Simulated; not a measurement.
**CH4BFOSi: a spread of methods and bases**

Aim: run CH4BFOSi under a spread of inputs, and see what each costs and gives.

Method: the settings change from run to run; program: unnamed code, Gaussian basis.

**1. The relaxed structure**

The geometry comes from an earlier relaxation with PBE0-D4 in a triple-zeta def2 set; it is a stationary point, not always the lowest conformer.

SMILES `FC1([SiH3])BO1`, 9 atoms, charge 0, spin multiplicity 1.

Atoms are counted from 1 here; the program's logs count them from 0.

Bond lengths: F1–C2 1.371 Å, C2–Si3 1.886 Å, C2–B4 1.517 Å, C2–O5 1.475 Å, Si3–H6 1.484 Å, Si3–H7 1.484 Å, Si3–H8 1.483 Å, B4–O5 1.333 Å, B4–H9 1.182 Å. Angles: F1–C2–Si3 112.6°, F1–C2–B4 116.5°, F1–C2–O5 110.6°, Si3–C2–B4 130.1°, Si3–C2–O5 115.5°, B4–C2–O5 52.9°, C2–Si3–H6 107.2°, C2–Si3–H7 110.2°, C2–Si3–H8 108.4°, H6–Si3–H7 110.5°, H6–Si3–H8 110.3°, H7–Si3–H8 110.3°, C2–B4–O5 62.0°, C2–B4–H9 160.2°, O5–B4–H9 137.7°, C2–O5–B4 65.2°.

**2. B2GP-PLYP/ANO-RCC-VTZP**

This run has atoms shaken by 0.15 Å, density fitting with cc-pVTZ-jkfit.

in.yaml

```yaml
crystal:
  periodic: [false, false, false]
  atoms:
    - {symbol: F, position_ang: [-1.063958, -0.702550, -1.236620]}
    - {symbol: C, position_ang: [-0.501059, -0.060619, -0.313590]}
    - {symbol: Si, position_ang: [0.860534, -0.584397, 0.289404]}
    - {symbol: B, position_ang: [-1.458087, 1.062475, 0.165642]}
    - {symbol: O, position_ang: [-0.383273, 1.647479, -0.955573]}
    - {symbol: H, position_ang: [1.575003, 0.186770, 1.200173]}
    - {symbol: H, position_ang: [2.071856, -0.209712, -1.101194]}
    - {symbol: H, position_ang: [0.786322, -2.081569, 0.374522]}
    - {symbol: H, position_ang: [-2.173916, 1.430379, 0.829291]}
basis:
  gaussian: {orbitals: ANO-RCC-VTZP, fitting: {mean_field: cc-pVTZ-jkfit}}
hamiltonian: {xc: {name: B2GP-PLYP}}
output: {forces: true}
```

The run is started by

```console
$ dft run in.yaml --threads 2 --pin off --events-out ev --progress --plain --max-ram 4352MiB
```

What it wrote, cut to the lines that bear on the results:

```text
Functional definition: B2GP-PLYP
  name "B2GP-PLYP"
  cite "Karton, Tarnopolsky, Lamère, Schatz & Martin, J. Phys. Chem. A 112, 12868 (2008) doi:10.1021/jp801805p"
  cite "Becke, Phys. Rev. A 38, 3098 (1988) doi:10.1103/PhysRevA.38.3098"
  cite "Lee, Yang & Parr, Phys. Rev. B 37, 785 (1988) doi:10.1103/PhysRevB.37.785"
[...]
557 factors; integrals over basis functions are off by at most 4.5e-1 eV
[...]
mean field -14417.98034935 eV, -529.8510049805 hartree, gradient 5.9e-6 eV, S^2 0.000000; 0 other end points of the search recorded, 0 dependent functions left out
9 core orbitals not correlated: weight in the atoms' cores, before any rotation towards them, 1.000 or more for the frozen orbitals, at most 0.000 for the correlated occupied ones
reference -14417.98049747 eV, -529.8510104239 hartree; 14, 14 occupied and 187, 187 virtual orbitals, 557 factors
second order -28.73431194 eV of doubles, -0.00000000 eV of singles
[...]
Total energy: -14428.32484977 eV, -530.2311583592 hartree
Relativity: scalar
Atom 0 at    -1.063958    -0.702550    -1.236620 Å, force    -1.811227    -3.267300    -3.725349 eV/Å
Atom 1 at    -0.501059    -0.060619    -0.313590 Å, force    -8.913145     8.484450    -1.484618 eV/Å
Atom 2 at     0.860534    -0.584397     0.289404 Å, force    11.861594    -4.030037    -0.568636 eV/Å
Atom 3 at    -1.458087     1.062475     0.165642 Å, force     7.733960     0.365313    -6.204953 eV/Å
Atom 4 at    -0.383273     1.647479    -0.955573 Å, force    -3.761123    -3.728671     4.916960 eV/Å
Atom 5 at     1.575003     0.186770     1.200173 Å, force     0.254550     0.744275     1.796334 eV/Å
Atom 6 at     2.071856    -0.209712    -1.101194 Å, force    -1.910852    -0.950223     2.086796 eV/Å
Atom 7 at     0.786322    -2.081569     0.374522 Å, force     0.051507     0.523786     0.422845 eV/Å
Atom 8 at    -2.173916     1.430379     0.829291 Å, force    -3.505264     1.858407     2.760622 eV/Å
Dipole moment:    -0.389017    -0.285851     0.658106 e Å
```

Run time: 23 s. Hardware: 2 threads of Arm Neoverse V2, shared host; peak memory 0.64 GiB.

Largest force 12.540 eV/Å, dipole 3.92 D.

**3. B97M-V/cc-pVTZ**

Options: atoms shaken by 0.15 Å, finite nuclei.

in.yaml

```yaml
crystal:
  periodic: [false, false, false]
  atoms:
    - {symbol: F, position_ang: [-1.013461, -0.472343, -1.190449]}
    - {symbol: C, position_ang: [-0.697837, -0.101402, -0.244219]}
    - {symbol: Si, position_ang: [1.053719, -0.632043, 0.174119]}
    - {symbol: B, position_ang: [-1.355001, 1.232830, 0.438351]}
    - {symbol: O, position_ang: [-0.383699, 1.339695, -0.354685]}
    - {symbol: H, position_ang: [1.698100, -0.107965, 1.286568]}
    - {symbol: H, position_ang: [1.836275, -0.527568, -1.100799]}
    - {symbol: H, position_ang: [1.158099, -1.721604, 0.826295]}
    - {symbol: H, position_ang: [-2.172630, 1.511096, 1.129489]}
basis:
  gaussian: {orbitals: cc-pVTZ, nuclear_model: gaussian}
hamiltonian: {xc: {name: B97M-V}}
```

The command is unchanged.

What it wrote, cut to the lines that bear on the results:

```text
Functional definition: B97M-V
  name "B97M-V"
  cite "Mardirossian & Head-Gordon, J. Chem. Phys. 142, 074111 (2015) doi:10.1063/1.4907719"
  cite "Becke, J. Chem. Phys. 107, 8554 (1997) doi:10.1063/1.475007"
  cite "Vydrov & Van Voorhis, J. Chem. Phys. 133, 244103 (2010) doi:10.1063/1.3521275"
  # Of w^i u^j: cxij and so on, Table III.
[...]
  gx(w, u) = cx00 + cx01*u + cx02*u^2 + (cx10 + cx11*u)*w
  gss(w, u) = css00 + css02*u^2 + css10*w + (css32*w^3 + css42*w^4)*u^2
  gos(w, u) = cos00 + cos01*u + cos03*u^3 + cos10*w + cos32*w^3*u^2
[...]
      + integral(e_c_pw_mod_opposite_spin*gos(b97_w_opposite, b97_u_opposite)) + vv10(b, c)
1204 factors; their error is unknown
[...]
mean field -14413.44987659 eV, -529.6845131773 hartree, gradient 3.8e-5 eV, S^2 0.000000; 0 other end points of the search recorded, 0 dependent functions left out
reference -14413.44993934 eV, -529.6845154836 hartree; 23, 23 occupied and 187, 187 virtual orbitals, 1204 factors
Total energy: -14413.44993934 eV, -529.6845154836 hartree
```

It took 12 s on 2 threads of Arm Neoverse V2, shared host.

**4. r2SCAN0/aug-cc-pVDZ**

Options: charge -1, multiplicity 2, density fitting with def2-universal-jkfit, a point charge of -1.00 e beside it, D3(BJ) with three-body dispersion.

in.yaml

```yaml
crystal:
  periodic: [false, false, false]
  atoms:
    - {symbol: F, position_ang: [-1.108377, -0.710604, -1.372594]}
    - {symbol: C, position_ang: [-0.528332, -0.011095, -0.346454]}
    - {symbol: Si, position_ang: [1.167500, -0.687249, 0.125297]}
    - {symbol: B, position_ang: [-1.400993, 1.015177, 0.351821]}
    - {symbol: O, position_ang: [-0.582766, 1.439423, -0.611175]}
    - {symbol: H, position_ang: [1.669014, 0.135459, 1.253733]}
    - {symbol: H, position_ang: [2.092003, -0.602382, -1.032344]}
    - {symbol: H, position_ang: [1.005624, -2.098614, 0.550668]}
    - {symbol: H, position_ang: [-2.225076, 1.473483, 1.063947]}
basis:
  gaussian: {orbitals: aug-cc-pVDZ, fitting: {mean_field: def2-universal-jkfit}, point_charges: [{charge: -1.00, position_ang: [6.565, -0.930, -0.858]}]}
total_charge: -1
magnetization: {spin_polarized: true, initial_magnetization: 1}
hamiltonian: {xc: {name: r2SCAN0}, dispersion: d3bjatm}
output: {forces: true}
```

Same command.

What it wrote, cut to the lines that bear on the results:

```text
Functional definition: r2SCAN0
  name "r2SCAN0"
  cite "Bursch, Neugebauer, Ehlert & Grimme, J. Chem. Phys. 156, 134105 (2022) doi:10.1063/5.0086040"
  cite "Furness, Kaplan, Ning, Perdew & Sun, J. Phys. Chem. Lett. 11, 8208 (2020) doi:10.1021/acs.jpclett.0c02405"
  cite "Furness, Kaplan, Ning, Perdew & Sun, J. Phys. Chem. Lett. 11, 9248 (2020) doi:10.1021/acs.jpclett.0c03077"
  parent r2scan
[...]
504 factors; integrals over basis functions are off by at most 3.3e-1 eV
[...]
mean field -14412.79193064 eV, -529.6603341097 hartree, gradient 1.2e-6 eV, S^2 0.751343; 9 other end points of the search recorded, 0 dependent functions left out
[...]
reference -14412.79197363 eV, -529.6603356897 hartree; 24, 23 occupied and 131, 132 virtual orbitals, 504 factors
Total energy: -14412.84407875 eV, -529.6622505175 hartree
Atom 0 at    -1.108377    -0.710604    -1.372594 Å, force    -0.136332    -0.460562    -0.702147 eV/Å
Atom 1 at    -0.528332    -0.011095    -0.346454 Å, force     0.004821     0.424670     0.631882 eV/Å
Atom 2 at     1.167500    -0.687249     0.125297 Å, force    -0.106668     0.358720    -0.264849 eV/Å
Atom 3 at    -1.400993     1.015177     0.351821 Å, force    -1.100533    -0.321502     1.143805 eV/Å
Atom 4 at    -0.582766     1.439423    -0.611175 Å, force     0.990057     0.224183    -1.015446 eV/Å
Atom 5 at     1.669014     0.135459     1.253733 Å, force     0.021362     0.010717     0.083686 eV/Å
Atom 6 at     2.092003    -0.602382    -1.032344 Å, force     0.102777    -0.079956    -0.026572 eV/Å
Atom 7 at     1.005624    -2.098614     0.550668 Å, force     0.007127    -0.161088     0.077360 eV/Å
Atom 8 at    -2.225076     1.473483     1.063947 Å, force     0.104382     0.033243     0.073081 eV/Å
Dipole moment:     3.417181    -1.593260    -0.117073 e Å
```

Wall time 72 s (2 threads of Arm Neoverse V2, shared host); peak memory 0.45 GiB.

Largest force 1.620 eV/Å, ⟨S²⟩ 0.751.

**5. revPBE/ANO-RCC-VTZP**

Set apart from the defaults: coordinates scaled by 1.05.

in.yaml

```yaml
crystal:
  periodic: [false, false, false]
  atoms:
    - {symbol: F, position_ang: [-1.163795, -0.746134, -1.441224]}
    - {symbol: C, position_ang: [-0.554749, -0.011649, -0.363777]}
    - {symbol: Si, position_ang: [1.225875, -0.721612, 0.131562]}
    - {symbol: B, position_ang: [-1.471043, 1.065936, 0.369412]}
    - {symbol: O, position_ang: [-0.611904, 1.511394, -0.641733]}
    - {symbol: H, position_ang: [1.752465, 0.142232, 1.316419]}
    - {symbol: H, position_ang: [2.196604, -0.632501, -1.083961]}
    - {symbol: H, position_ang: [1.055906, -2.203545, 0.578201]}
    - {symbol: H, position_ang: [-2.336329, 1.547157, 1.117144]}
basis:
  gaussian: {orbitals: ANO-RCC-VTZP}
hamiltonian: {xc: {name: revPBE}}
```

Launched as before.

What it wrote:

```text
Functional definition: revPBE
  name "revPBE"
  cite "Zhang & Yang, Phys. Rev. Lett. 80, 890 (1998) doi:10.1103/PhysRevLett.80.890"
  cite "Perdew, Burke & Ernzerhof, Phys. Rev. Lett. 77, 3865 (1996) doi:10.1103/PhysRevLett.77.3865"
  parameter kappa = 1.245
  parameter beta = 0.06672455060314922
  exchange = pbe_x(kappa = kappa, mu = beta*pi^2/3)
  correlation = pbe_c(beta = beta)
1481 factors; their error is unknown
mean field evaluation 1: about -14435.3159 eV, gradient 4.7e1 eV
mean field evaluation 2: about -14411.3419 eV, gradient 1.2e2 eV
mean field evaluation 4: about -14439.4189 eV, gradient 9.4e0 eV
mean field evaluation 8: about -14439.6057 eV, gradient 1.3e-1 eV
mean field evaluation 16: about -14439.5683 eV, gradient 4.3e-4 eV
mean field -14439.56833629 eV, -530.6443488676 hartree, gradient 3.5e-5 eV, S^2 0.000000; 0 other end points of the search recorded, 0 dependent functions left out
reference -14439.56842236 eV, -530.6443520306 hartree; 23, 23 occupied and 187, 187 virtual orbitals, 1481 factors
Total energy: -14439.56842236 eV, -530.6443520306 hartree
Relativity: scalar
```

Wall time 6 s (2 threads of Arm Neoverse V2, shared host).

**6. BHLYP/6-31G**

Set apart from the defaults: atoms shaken by 0.15 Å.

in.yaml

```yaml
crystal:
  periodic: [false, false, false]
  atoms:
    - {symbol: F, position_ang: [-0.823641, -0.935934, -1.389523]}
    - {symbol: C, position_ang: [-0.444572, -0.147614, -0.221162]}
    - {symbol: Si, position_ang: [1.171342, -0.614357, 0.255905]}
    - {symbol: B, position_ang: [-1.278891, 0.871806, 0.416474]}
    - {symbol: O, position_ang: [-0.521535, 1.441711, -0.673341]}
    - {symbol: H, position_ang: [1.619687, 0.032631, 1.090544]}
    - {symbol: H, position_ang: [1.858367, -0.618024, -1.153406]}
    - {symbol: H, position_ang: [0.968734, -2.071017, 0.677602]}
    - {symbol: H, position_ang: [-2.234690, 1.374038, 1.133092]}
basis:
  gaussian: {orbitals: 6-31G}
hamiltonian: {xc: {name: BHLYP}}
output: {forces: true}
```

Launched as before.

What it wrote, cut to the lines that bear on the results:

```text
Functional definition: BHLYP
  name "BHLYP"
  cite "Becke, J. Chem. Phys. 98, 1372 (1993) doi:10.1063/1.464304"
  cite "Becke, Phys. Rev. A 38, 3098 (1988) doi:10.1103/PhysRevA.38.3098"
  cite "Lee, Yang & Parr, Phys. Rev. B 37, 785 (1988) doi:10.1103/PhysRevB.37.785"
[...]
671 factors; integrals over basis functions are off by at most 2.3e-4 eV
[...]
mean field -14408.89396694 eV, -529.5170865861 hartree, gradient 4.0e-5 eV, S^2 0.000000; 0 other end points of the search recorded, 0 dependent functions left out
[...]
reference -14408.89411655 eV, -529.5170920839 hartree; 23, 23 occupied and 34, 34 virtual orbitals, 671 factors
Total energy: -14408.89411655 eV, -529.5170920839 hartree
Atom 0 at    -0.823641    -0.935934    -1.389523 Å, force    -0.290429     0.887551     1.976414 eV/Å
Atom 1 at    -0.444572    -0.147614    -0.221162 Å, force    -1.920529     0.454850    -3.840889 eV/Å
Atom 2 at     1.171342    -0.614357     0.255905 Å, force    -1.543524    -9.923593   -10.477014 eV/Å
Atom 3 at    -1.278891     0.871806     0.416474 Å, force    -3.114686     3.686843    -0.658570 eV/Å
Atom 4 at    -0.521535     1.441711    -0.673341 Å, force    -0.899831    -2.314036     2.954336 eV/Å
Atom 5 at     1.619687     0.032631     1.090544 Å, force     5.424027     7.796431     9.871032 eV/Å
Atom 6 at     1.858367    -0.618024    -1.153406 Å, force    -0.043370     0.020913     1.376108 eV/Å
Atom 7 at     0.968734    -2.071017     0.677602 Å, force     0.342894     0.572191    -0.025554 eV/Å
Atom 8 at    -2.234690     1.374038     1.133092 Å, force     2.045448    -1.181150    -1.175863 eV/Å
Dipole moment:     0.109682    -0.052978     0.724822 e Å
```

Wall time 1.4 s (2 threads of Arm Neoverse V2, shared host).

Largest force 14.513 eV/Å, dipole 3.53 D.

[end of part 1 of 2]
